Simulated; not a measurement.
**AlGeH5 (singlet): one geometry, many settings at distance Al2–H7 = 4.222 Å**

What do other methods and options give for AlGeH5 (singlet) at this geometry, and how long do they take?

Method: the settings change from run to run; program: unnamed code, Gaussian basis.

26 further runs of the same task are left out: 1 for a mislabelled method, 18 that didn't finish, 7 set aside as unsound or not needed.

### Step 1. The system

The geometry derives from a PBE0/def2-TZVP stationary point (not a proven minimum). One bond is set to the value named and the two fragments are kept rigid. No spin-orbit coupling is included. The filled d shell of Ge may be among the frozen orbitals whatever the setting's name suggests; the logs give the count.

7 atoms, charge 0, spin multiplicity 1.

Atoms are counted from 1 here; the program's logs count them from 0.

Bond lengths: Ge1–Al2 2.479 Å, Ge1–H3 1.541 Å, Ge1–H4 1.543 Å, Ge1–H5 1.543 Å, Al2–H6 1.588 Å. Angles: Al2–Ge1–H3 113.9°, Al2–Ge1–H4 111.3°, Al2–Ge1–H5 111.3°, H3–Ge1–H4 106.9°, H3–Ge1–H5 106.9°, H4–Ge1–H5 106.0°, Ge1–Al2–H6 121.3°.

Geometry (Å):

```
Ge    0.0000    0.0230    0.6979
Al    0.0000    0.0231   -1.7809
H     0.0000    1.4311    1.3228
H     1.2327   -0.7167    1.2589
H    -1.2327   -0.7167    1.2589
H     0.0000    1.3803   -2.6049
H     0.0000   -3.6534   -3.8565
```

### Step 2. HF/STO-3G

in.yaml

```yaml
crystal:
  periodic: [false, false, false]
  atoms:
    - {symbol: Ge, position_ang: [0.000000, 0.022987, 0.697852]}
    - {symbol: Al, position_ang: [0.000000, 0.023113, -1.780861]}
    - {symbol: H, position_ang: [0.000000, 1.431113, 1.322786]}
    - {symbol: H, position_ang: [1.232737, -0.716663, 1.258923]}
    - {symbol: H, position_ang: [-1.232737, -0.716663, 1.258923]}
    - {symbol: H, position_ang: [0.000000, 1.380263, -2.604890]}
    - {symbol: H, position_ang: [0.000000, -3.653431, -3.856507]}
basis:
  gaussian: {orbitals: STO-3G}
magnetization: {spin_polarized: true, initial_magnetization: 0}
hamiltonian: {xc: hf}
output: {forces: true, orbitals: {seedname: orbitals}}
```

On the command line:

```bash
$ dft run in.yaml --threads 1 --pin off --events-out ev --progress --plain --max-ram 2393MiB
```

The program printed:

```text
Functional definition: HF
  name "HF"
  cite "Fock, Z. Phys. 61, 126 (1930) doi:10.1007/BF01340294"
  parent pbe
  exchange = exact_x
  correlation = 0
333 factors; integrals over basis functions are off by at most 8.1e-5 eV
mean field evaluation 1: about -62400.0213 eV, gradient 1.1e1 eV
mean field evaluation 2: about -62400.0188 eV, gradient 1.1e1 eV
mean field evaluation 4: about -62400.8973 eV, gradient 5.9e0 eV
mean field evaluation 8: about -62402.8673 eV, gradient 6.3e0 eV
mean field evaluation 16: about -62409.4561 eV, gradient 2.7e-5 eV
mean field evaluation 32: about -62405.9710 eV, gradient 3.1e0 eV
mean field evaluation 64: about -62403.9547 eV, gradient 2.3e-4 eV
mean field -62409.45602247 eV, -2293.5052061770 hartree, gradient 1.4e-5 eV, S^2 1.003977; 3 other end points of the search recorded, 0 dependent functions left out
the calculation of the forces begins
reference -62409.45602247 eV, -2293.5052061770 hartree; 25, 25 occupied and 7, 7 virtual orbitals, 333 factors
Total energy: -62409.45602247 eV, -2293.5052061770 hartree
Atom 0 at     0.000000     0.022987     0.697852 Å, force    -0.000000     0.155603     0.959265 eV/Å
Atom 1 at     0.000000     0.023113    -1.780861 Å, force     0.000000     1.049256    -0.226576 eV/Å
Atom 2 at     0.000000     1.431113     1.322786 Å, force     0.000000    -2.009526    -0.654677 eV/Å
Atom 3 at     1.232737    -0.716663     1.258923 Å, force    -1.768430     1.074851    -0.674222 eV/Å
Atom 4 at    -1.232737    -0.716663     1.258923 Å, force     1.768430     1.074851    -0.674222 eV/Å
Atom 5 at     0.000000     1.380263    -2.604890 Å, force    -0.000000    -1.350061     1.267594 eV/Å
Atom 6 at     0.000000    -3.653431    -3.856507 Å, force    -0.000000     0.005027     0.002839 eV/Å
Dipole moment:    -0.000000    -0.257774    -0.472552 e Å
```

Run time: 0.66 s. Hardware: 1 thread of Arm Neoverse V2, shared host.

From the report: ⟨S²⟩ of the determinant 1.004 (pure singlet: 0.00). The determinant is far from a pure spin state, so its energy mixes those of several spin states (harmless only where they are near-degenerate, as at dissociation).

### Step 3. BCCD on RHF/STO-3G

in.yaml, as its differences from that of step 2:

```diff
@@ -12,4 +12,4 @@
   gaussian: {orbitals: STO-3G}
-magnetization: {spin_polarized: true, initial_magnetization: 0}
-hamiltonian: {xc: hf}
-output: {forces: true, orbitals: {seedname: orbitals}}
+magnetization: {spin_polarized: false}
+correlation: {method: bccd, electrons: valence}
+scf: {lower_state_search: off}
```

Launched as before.

The program printed, shortened:

```text
Functional definition: HF
  name "HF"
  cite "Fock, Z. Phys. 61, 126 (1930) doi:10.1007/BF01340294"
  parent pbe
[...]
333 factors; integrals over basis functions are off by at most 8.1e-5 eV
[...]
mean field -62403.95472931 eV, -2293.3030373826 hartree, gradient 1.9e-6 eV, S^2 0.000000; 0 other end points of the search recorded, 0 dependent functions left out
14 core orbitals not correlated: weight in the atoms' cores, before any rotation towards them, 0.999 or more for the frozen orbitals, at most 0.000 for the correlated occupied ones
reference -62403.95472931 eV, -2293.3030373826 hartree; 11, 11 occupied and 7, 7 virtual orbitals, 333 factors
second order -5.82687769 eV of doubles, -0.00000000 eV of singles
cycle   1  -3.58699762 eV  change    -1.5e0 eV  update   1.7e-1
[...]
cycle  19  -7.64156896 eV  change    2.3e-6 eV  update   1.9e-6
WARN: these amplitudes may be one of several solutions (largest doubles amplitude 0.92, level shift 12.67 eV)
Total energy: -62411.59629828 eV, -2293.5838598624 hartree
Checks for a lower state left out: stability, starts, cluster_reference, orbital_swaps, neighbouring_geometries, increment
```

Wall time 0.42 s (1 thread of Arm Neoverse V2, shared host).

From the report: correlation -7.6416 eV; largest double amplitude 0.92. The report flags that the cluster equations may have other roots.

### Step 4. CCSD(T) on UHF/cc-pVDZ

in.yaml, as its differences from that of step 3:

```diff
@@ -11,5 +11,6 @@
 basis:
-  gaussian: {orbitals: STO-3G}
-magnetization: {spin_polarized: false}
-correlation: {method: bccd, electrons: valence}
+  gaussian: {orbitals: cc-pVDZ}
+magnetization: {spin_polarized: true, initial_magnetization: 0}
+correlation: {method: ccsd_t, electrons: outside_noble_gas}
 scf: {lower_state_search: off}
+output: {forces: true}
```

Launched as before.

The program printed, shortened:

```text
Functional definition: HF
  name "HF"
  cite "Fock, Z. Phys. 61, 126 (1930) doi:10.1007/BF01340294"
  parent pbe
[...]
722 factors; integrals over basis functions are off by at most 1.0e-3 eV
[...]
mean field -63131.35653431 eV, -2320.0345606655 hartree, gradient 2.8e-6 eV, S^2 0.995147; 1 other end points of the search recorded, 0 dependent functions left out
19 core orbitals not correlated: weight in the atoms' cores, before any rotation towards them, 0.999 or more for the frozen orbitals, at most 0.000 for the correlated occupied ones
reference -63131.35653431 eV, -2320.0345606655 hartree; 6, 6 occupied and 45, 45 virtual orbitals, 722 factors
second order -4.05541097 eV of doubles, -0.00000000 eV of singles
cycle   1  -4.83450485 eV  change   -7.8e-1 eV  update   7.2e-2
[...]
cycle  20  -5.14900095 eV  change    3.3e-7 eV  update   5.2e-7
perturbative correction -0.11982961 eV, -0.0044036570 hartree
[...]
Total energy: -63136.62536488 eV, -2320.2281866175 hartree
Atom 0 at     0.000000     0.022987     0.697852 Å, force    -0.000000    -0.000836     0.354817 eV/Å
Atom 1 at     0.000000     0.023113    -1.780861 Å, force     0.000000    -0.283652    -0.408808 eV/Å
Atom 2 at     0.000000     1.431113     1.322786 Å, force    -0.000000     0.192298     0.097920 eV/Å
Atom 3 at     1.232737    -0.716663     1.258923 Å, force     0.130689    -0.077603     0.022135 eV/Å
Atom 4 at    -1.232737    -0.716663     1.258923 Å, force    -0.130689    -0.077603     0.022135 eV/Å
Atom 5 at     0.000000     1.380263    -2.604890 Å, force    -0.000000     0.205859    -0.111693 eV/Å
Atom 6 at     0.000000    -3.653431    -3.856507 Å, force    -0.000000     0.041536     0.023494 eV/Å
Dipole moment:    -0.000000    -0.026660    -0.112367 e Å
Checks for a lower state left out: starts, cluster_reference, orbital_swaps, neighbouring_geometries, increment
```

Run time: 13 s. Hardware: 1 thread of Arm Neoverse V2, shared host.

From the report: ⟨S²⟩ of the determinant 0.995 (pure singlet: 0.00); correlation -5.2688 eV; T1 0.015; largest double amplitude 0.04. The determinant is far from a pure spin state, so its energy mixes those of several spin states (harmless only where they are near-degenerate, as at dissociation).

### Step 5. CCSD on RHF/cc-pVDZ

in.yaml, as its differences from that of step 4:

```diff
@@ -11,6 +11,5 @@
 basis:
-  gaussian: {orbitals: cc-pVDZ}
-magnetization: {spin_polarized: true, initial_magnetization: 0}
-correlation: {method: ccsd_t, electrons: outside_noble_gas}
-scf: {lower_state_search: off}
+  gaussian: {orbitals: cc-pVDZ, point_charges: [{charge: 1.00, position_ang: [3.889, 0.841, -0.037]}]}
+magnetization: {spin_polarized: false}
+correlation: {method: ccsd, electrons: outside_noble_gas}
 output: {forces: true}
```

Launched as before.

The program printed, shortened:

```text
Functional definition: HF
  name "HF"
  cite "Fock, Z. Phys. 61, 126 (1930) doi:10.1007/BF01340294"
  parent pbe
[...]
722 factors; integrals over basis functions are off by at most 1.0e-3 eV
[...]
mean field -63128.07568632 eV, -2319.9139917255 hartree, gradient 2.3e-6 eV, S^2 0.000000; 2 other end points of the search recorded, 0 dependent functions left out; unrestricted orbitals would lower it
determinant -63128.07568632 eV, -2319.9139917255 hartree, with singles and doubles -63135.71966578 eV, -2320.1949027895 hartree
determinant -63126.39939066 eV, -2319.8523889963 hartree, with singles and doubles -63134.88689520 eV, -2320.1642990351 hartree
determinant -63125.61973384 eV, -2319.8237371367 hartree, with singles and doubles -63125.61973384 eV, -2319.8237371367 hartree
[...]
unrestricted determinant -63131.32826216 eV, -2320.0335216833 hartree, S^2 0.9974
[...]
second order -5.82426529 eV of doubles, -0.00000000 eV of singles
cycle   1  -5.98579409 eV  change    -1.6e0 eV  update   1.7e-1
[...]
cycle  22  -8.15056188 eV  change    6.6e-8 eV  update   3.9e-7
WARN: these amplitudes may be one of several solutions (largest doubles amplitude 0.76, level shift 5.33 eV)
[...]
Total energy: -63136.22624819 eV, -2320.2135193500 hartree
Atom 0 at     0.000000     0.022987     0.697852 Å, force    -0.346547     0.114673     0.344189 eV/Å
Atom 1 at     0.000000     0.023113    -1.780861 Å, force    -0.184117    -0.380490    -0.701082 eV/Å
Atom 2 at     0.000000     1.431113     1.322786 Å, force     0.116697     0.154575     0.109153 eV/Å
Atom 3 at     1.232737    -0.716663     1.258923 Å, force     0.363696    -0.071822     0.075034 eV/Å
Atom 4 at    -1.232737    -0.716663     1.258923 Å, force     0.041523    -0.055489    -0.038931 eV/Å
Atom 5 at     0.000000     1.380263    -2.604890 Å, force     0.046809     0.123212     0.007954 eV/Å
Atom 6 at     0.000000    -3.653431    -3.856507 Å, force     0.004170     0.141472     0.081898 eV/Å
Dipole moment:    -0.393349    -0.103217    -0.185558 e Å
```

It took 10 s on 1 thread of Arm Neoverse V2, shared host.

From the report: correlation -8.1506 eV; T1 0.063; largest double amplitude 0.76. The report flags that the cluster equations may have other roots.

### Step 6. MP2 on UHF/cc-pVDZ

in.yaml, as its differences from that of step 5:

```diff
@@ -11,5 +11,5 @@
 basis:
-  gaussian: {orbitals: cc-pVDZ, point_charges: [{charge: 1.00, position_ang: [3.889, 0.841, -0.037]}]}
-magnetization: {spin_polarized: false}
-correlation: {method: ccsd, electrons: outside_noble_gas}
-output: {forces: true}
+  gaussian: {orbitals: cc-pVDZ}
+magnetization: {spin_polarized: true, initial_magnetization: 0}
+correlation: {method: mp2, electrons: outside_noble_gas}
+accuracy: high
```

Same command.

The program printed, shortened:

```text
Functional definition: HF
  name "HF"
  cite "Fock, Z. Phys. 61, 126 (1930) doi:10.1007/BF01340294"
  parent pbe
[...]
1536 factors; integrals over basis functions are off by at most 4.4e-9 eV
[...]
mean field -63131.35665786 eV, -2320.0345652059 hartree, gradient 2.1e-8 eV, S^2 0.995147; 8 other end points of the search recorded, 0 dependent functions left out
19 core orbitals not correlated: weight in the atoms' cores, before any rotation towards them, 0.999 or more for the frozen orbitals, at most 0.000 for the correlated occupied ones
reference -63131.35665786 eV, -2320.0345652059 hartree; 6, 6 occupied and 45, 45 virtual orbitals, 1536 factors
second order -4.05546356 eV of doubles, -0.00000000 eV of singles
Total energy: -63135.41212142 eV, -2320.1836007428 hartree
```

Run time: 8 s. Hardware: 1 thread of Arm Neoverse V2, shared host; peak memory 0.3 GiB.

From the report: ⟨S²⟩ of the determinant 0.995 (pure singlet: 0.00). The determinant is far from a pure spin state, so its energy mixes those of several spin states (harmless only where they are near-degenerate, as at dissociation).

### Step 7. CISD/cc-pVDZ

in.yaml, as its differences from that of step 6:

```diff
@@ -11,5 +11,3 @@
 basis:
-  gaussian: {orbitals: cc-pVDZ}
-magnetization: {spin_polarized: true, initial_magnetization: 0}
-correlation: {method: mp2, electrons: outside_noble_gas}
-accuracy: high
+  gaussian: {orbitals: cc-pVDZ, point_charges: [{charge: -0.50, position_ang: [4.340, -0.224, -0.086]}]}
+correlation: {active_space: {ras: {orbitals: [11, 0, 45], electrons: 22, max_holes: 2, max_particles: 2}, fixed_orbitals: true}}
```

Same command.

The program printed:

```text
Functional definition: HF
  name "HF"
  cite "Fock, Z. Phys. 61, 126 (1930) doi:10.1007/BF01340294"
  parent pbe
  exchange = exact_x
  correlation = 0
722 factors; integrals over basis functions are off by at most 1.0e-3 eV
mean field evaluation 1: about -63125.8412 eV, gradient 1.7e1 eV
mean field evaluation 2: about -63125.8535 eV, gradient 1.7e1 eV
mean field evaluation 4: about -63128.5062 eV, gradient 4.4e0 eV
mean field evaluation 8: about -63128.6911 eV, gradient 3.0e-4 eV
mean field evaluation 16: about -63127.1068 eV, gradient 1.1e-1 eV
mean field -63128.69113948 eV, -2319.9366092123 hartree, gradient 1.0e-6 eV, S^2 0.000000; 1 other end points of the search recorded, 0 dependent functions left out
reference -63128.69113948 eV, -2319.9366092123 hartree; 25, 25 occupied and 45, 45 virtual orbitals, 722 factors
state -63135.24787000 eV, -2320.1775646143 hartree
Total energy: -63135.24787000 eV, -2320.1775646143 hartree
```

Wall time 15 s (1 thread of Arm Neoverse V2, shared host).

From the report: 354,916 determinants.

### Step 8. BCCD(T) on UHF/cc-pVDZ

in.yaml, as its differences from that of step 7:

```diff
@@ -11,3 +11,5 @@
 basis:
-  gaussian: {orbitals: cc-pVDZ, point_charges: [{charge: -0.50, position_ang: [4.340, -0.224, -0.086]}]}
-correlation: {active_space: {ras: {orbitals: [11, 0, 45], electrons: 22, max_holes: 2, max_particles: 2}, fixed_orbitals: true}}
+  gaussian: {orbitals: cc-pVDZ}
+magnetization: {spin_polarized: true, initial_magnetization: 0}
+correlation: {method: bccd_t, electrons: outside_noble_gas}
+accuracy: high
```

Launched as before.

The program printed, shortened:

```text
Functional definition: HF
  name "HF"
  cite "Fock, Z. Phys. 61, 126 (1930) doi:10.1007/BF01340294"
  parent pbe
[...]
1536 factors; integrals over basis functions are off by at most 4.4e-9 eV
[...]
mean field -63131.35665786 eV, -2320.0345652059 hartree, gradient 2.1e-8 eV, S^2 0.995147; 9 other end points of the search recorded, 0 dependent functions left out
determinant -63131.35665786 eV, -2320.0345652059 hartree, with singles and doubles -63136.50400337 eV, -2320.2237266643 hartree
determinant -63129.77994334 eV, -2319.9766220160 hartree, with singles and doubles -63135.07524629 eV, -2320.1712208101 hartree
19 core orbitals not correlated: weight in the atoms' cores, before any rotation towards them, 0.999 or more for the frozen orbitals, at most 0.000 for the correlated occupied ones
reference -63131.35665786 eV, -2320.0345652059 hartree; 6, 6 occupied and 45, 45 virtual orbitals, 1536 factors
second order -4.05546356 eV of doubles, -0.00000000 eV of singles
cycle   1  -5.14365200 eV  change    3.7e-3 eV  update   3.1e-3
[...]
cycle  30  -5.14431592 eV  change   1.6e-11 eV  update  7.8e-10
perturbative correction -0.12509802 eV, -0.0045972673 hartree
Total energy: -63136.62607180 eV, -2320.2282125963 hartree
```

It took 26 s on 1 thread of Arm Neoverse V2, shared host; peak memory 0.41 GiB.

From the report: ⟨S²⟩ of the determinant 0.995 (pure singlet: 0.00); correlation -5.2694 eV; largest double amplitude 0.04. The determinant is far from a pure spin state, so its energy mixes those of several spin states (harmless only where they are near-degenerate, as at dissociation).

### Step 9. CCSD on UHF/6-31G

in.yaml, as its differences from that of step 8:

```diff
@@ -11,5 +11,5 @@
 basis:
-  gaussian: {orbitals: cc-pVDZ}
+  gaussian: {orbitals: 6-31G}
 magnetization: {spin_polarized: true, initial_magnetization: 0}
-correlation: {method: bccd_t, electrons: outside_noble_gas}
-accuracy: high
+correlation: {method: ccsd, electrons: outside_noble_gas}
+scf: {lower_state_search: full}
```

Same command.

The program printed, shortened:

```text
Functional definition: HF
  name "HF"
  cite "Fock, Z. Phys. 61, 126 (1930) doi:10.1007/BF01340294"
  parent pbe
[...]
549 factors; integrals over basis functions are off by at most 4.3e-4 eV
[...]
mean field -63121.72609231 eV, -2319.6806484498 hartree, gradient 4.3e-6 eV, S^2 0.992371; 12 other end points of the search recorded, 0 dependent functions left out
determinant -63121.72609231 eV, -2319.6806484498 hartree, with singles and doubles -63124.74388360 eV, -2319.7915502340 hartree
determinant -63120.21947563 eV, -2319.6252813080 hartree, with singles and doubles -63123.40150924 eV, -2319.7422188863 hartree
determinant -63118.68070839 eV, -2319.5687326549 hartree, with singles and doubles -63124.06921045 eV, -2319.7667564530 hartree
19 core orbitals not correlated: weight in the atoms' cores, before any rotation towards them, 0.998 or more for the frozen orbitals, at most 0.001 for the correlated occupied ones
reference -63121.72609231 eV, -2319.6806484498 hartree; 6, 6 occupied and 27, 27 virtual orbitals, 549 factors
second order -2.19691145 eV of doubles, -0.00000000 eV of singles
cycle   1  -3.02042995 eV  change   -1.1e-1 eV  update   1.4e-2
[...]
cycle  14  -3.03383120 eV  change   -7.2e-7 eV  update   1.2e-5
Total energy: -63124.75992351 eV, -2319.7921396898 hartree
```

Wall time 7.5 s (1 thread of Arm Neoverse V2, shared host).

From the report: ⟨S²⟩ of the determinant 0.992 (pure singlet: 0.00); correlation -3.0338 eV; T1 0.013; largest double amplitude 0.07. The determinant is far from a pure spin state, so its energy mixes those of several spin states (harmless only where they are near-degenerate, as at dissociation).

### Step 10. BCCD on RHF/cc-pVDZ

in.yaml, as its differences from that of step 9:

```diff
@@ -11,5 +11,7 @@
 basis:
-  gaussian: {orbitals: 6-31G}
-magnetization: {spin_polarized: true, initial_magnetization: 0}
-correlation: {method: ccsd, electrons: outside_noble_gas}
-scf: {lower_state_search: full}
+  gaussian: {orbitals: cc-pVDZ}
+magnetization: {spin_polarized: false}
+correlation: {method: bccd, electrons: valence}
+accuracy: high
+scf: {lower_state_search: off}
+output: {forces: true}
```

The command is unchanged.

The program printed, shortened:

```text
Functional definition: HF
  name "HF"
  cite "Fock, Z. Phys. 61, 126 (1930) doi:10.1007/BF01340294"
  parent pbe
[...]
1536 factors; integrals over basis functions are off by at most 4.4e-9 eV
[...]
mean field -63128.43046078 eV, -2319.9270294467 hartree, gradient 5.6e-8 eV, S^2 0.000000; 0 other end points of the search recorded, 0 dependent functions left out; unrestricted orbitals would lower it
14 core orbitals not correlated: weight in the atoms' cores, before any rotation towards them, 1.000 or more for the frozen orbitals, at most 0.000 for the correlated occupied ones
reference -63128.43046078 eV, -2319.9270294467 hartree; 11, 11 occupied and 45, 45 virtual orbitals, 1536 factors
second order -6.11052968 eV of doubles, -0.00000000 eV of singles
cycle   1  -6.52434707 eV  change    -1.6e0 eV  update   1.6e-1
[...]
cycle  29  -8.38263754 eV  change  -4.6e-10 eV  update  6.9e-10
WARN: these amplitudes may be one of several solutions (largest doubles amplitude 0.71, level shift 4.25 eV)
[...]
Total energy: -63136.81309833 eV, -2320.2350856945 hartree
Atom 0 at     0.000000     0.022987     0.697852 Å, force     0.000000    -0.005716     0.376647 eV/Å
Atom 1 at     0.000000     0.023113    -1.780861 Å, force    -0.000000    -0.292174    -0.372533 eV/Å
Atom 2 at     0.000000     1.431113     1.322786 Å, force    -0.000000     0.051884     0.024229 eV/Å
Atom 3 at     1.232737    -0.716663     1.258923 Å, force     0.025658    -0.013735    -0.024439 eV/Å
Atom 4 at    -1.232737    -0.716663     1.258923 Å, force    -0.025658    -0.013735    -0.024439 eV/Å
Atom 5 at     0.000000     1.380263    -2.604890 Å, force     0.000000     0.110291    -0.071710 eV/Å
Atom 6 at     0.000000    -3.653431    -3.856507 Å, force    -0.000000     0.163186     0.092246 eV/Å
Dipole moment:     0.000000     0.002202    -0.095990 e Å
Checks for a lower state left out: starts, cluster_reference, orbital_swaps, neighbouring_geometries, increment
```

Run time: 27 s. Hardware: 1 thread of Arm Neoverse V2, shared host; peak memory 0.46 GiB.

From the report: correlation -8.3826 eV; largest double amplitude 0.71. The report flags that the cluster equations may have other roots.

### Step 11. The runs in one table

 † marks a result that the program doubts.

| level | correlated | functions | energy (eV) | time |
| --- | --- | --- | --- | --- |
| HF/STO-3G |  | 32 | -62409.4560 | 0.66 s |
| BCCD on RHF/STO-3G † | valence | 32 | -62411.5963 | 0.42 s |
| CCSD(T) on UHF/cc-pVDZ | outside noble gas | 70 | -63136.6254 | 13 s |
| CCSD on RHF/cc-pVDZ (beside a point charge) † | outside noble gas | 70 | -63136.2262 | 10 s |
| MP2 on UHF/cc-pVDZ | outside noble gas | 70 | -63135.4121 | 8 s |
| CISD/cc-pVDZ (beside a point charge) | valence | 70 | -63135.2479 | 15 s |
| BCCD(T) on UHF/cc-pVDZ | outside noble gas | 70 | -63136.6261 | 26 s |
| CCSD on UHF/6-31G | outside noble gas | 52 | -63124.7599 | 7.5 s |
| BCCD on RHF/cc-pVDZ † | valence | 70 | -63136.8131 | 27 s |

### Step 12. Summary of results

| quantity | value |
| --- | --- |
| runs | 9 |
| quickest | BCCD on RHF/STO-3G †, 0.42 s |
| slowest | BCCD on RHF/cc-pVDZ †, 27 s |

**Reading.** Total energies in different bases, with other cores or another treatment of relativity can't be set against each other. BCCD on RHF/cc-pVDZ † took 63 times as long as BCCD on RHF/STO-3G †; the jobs differ in more than the method.
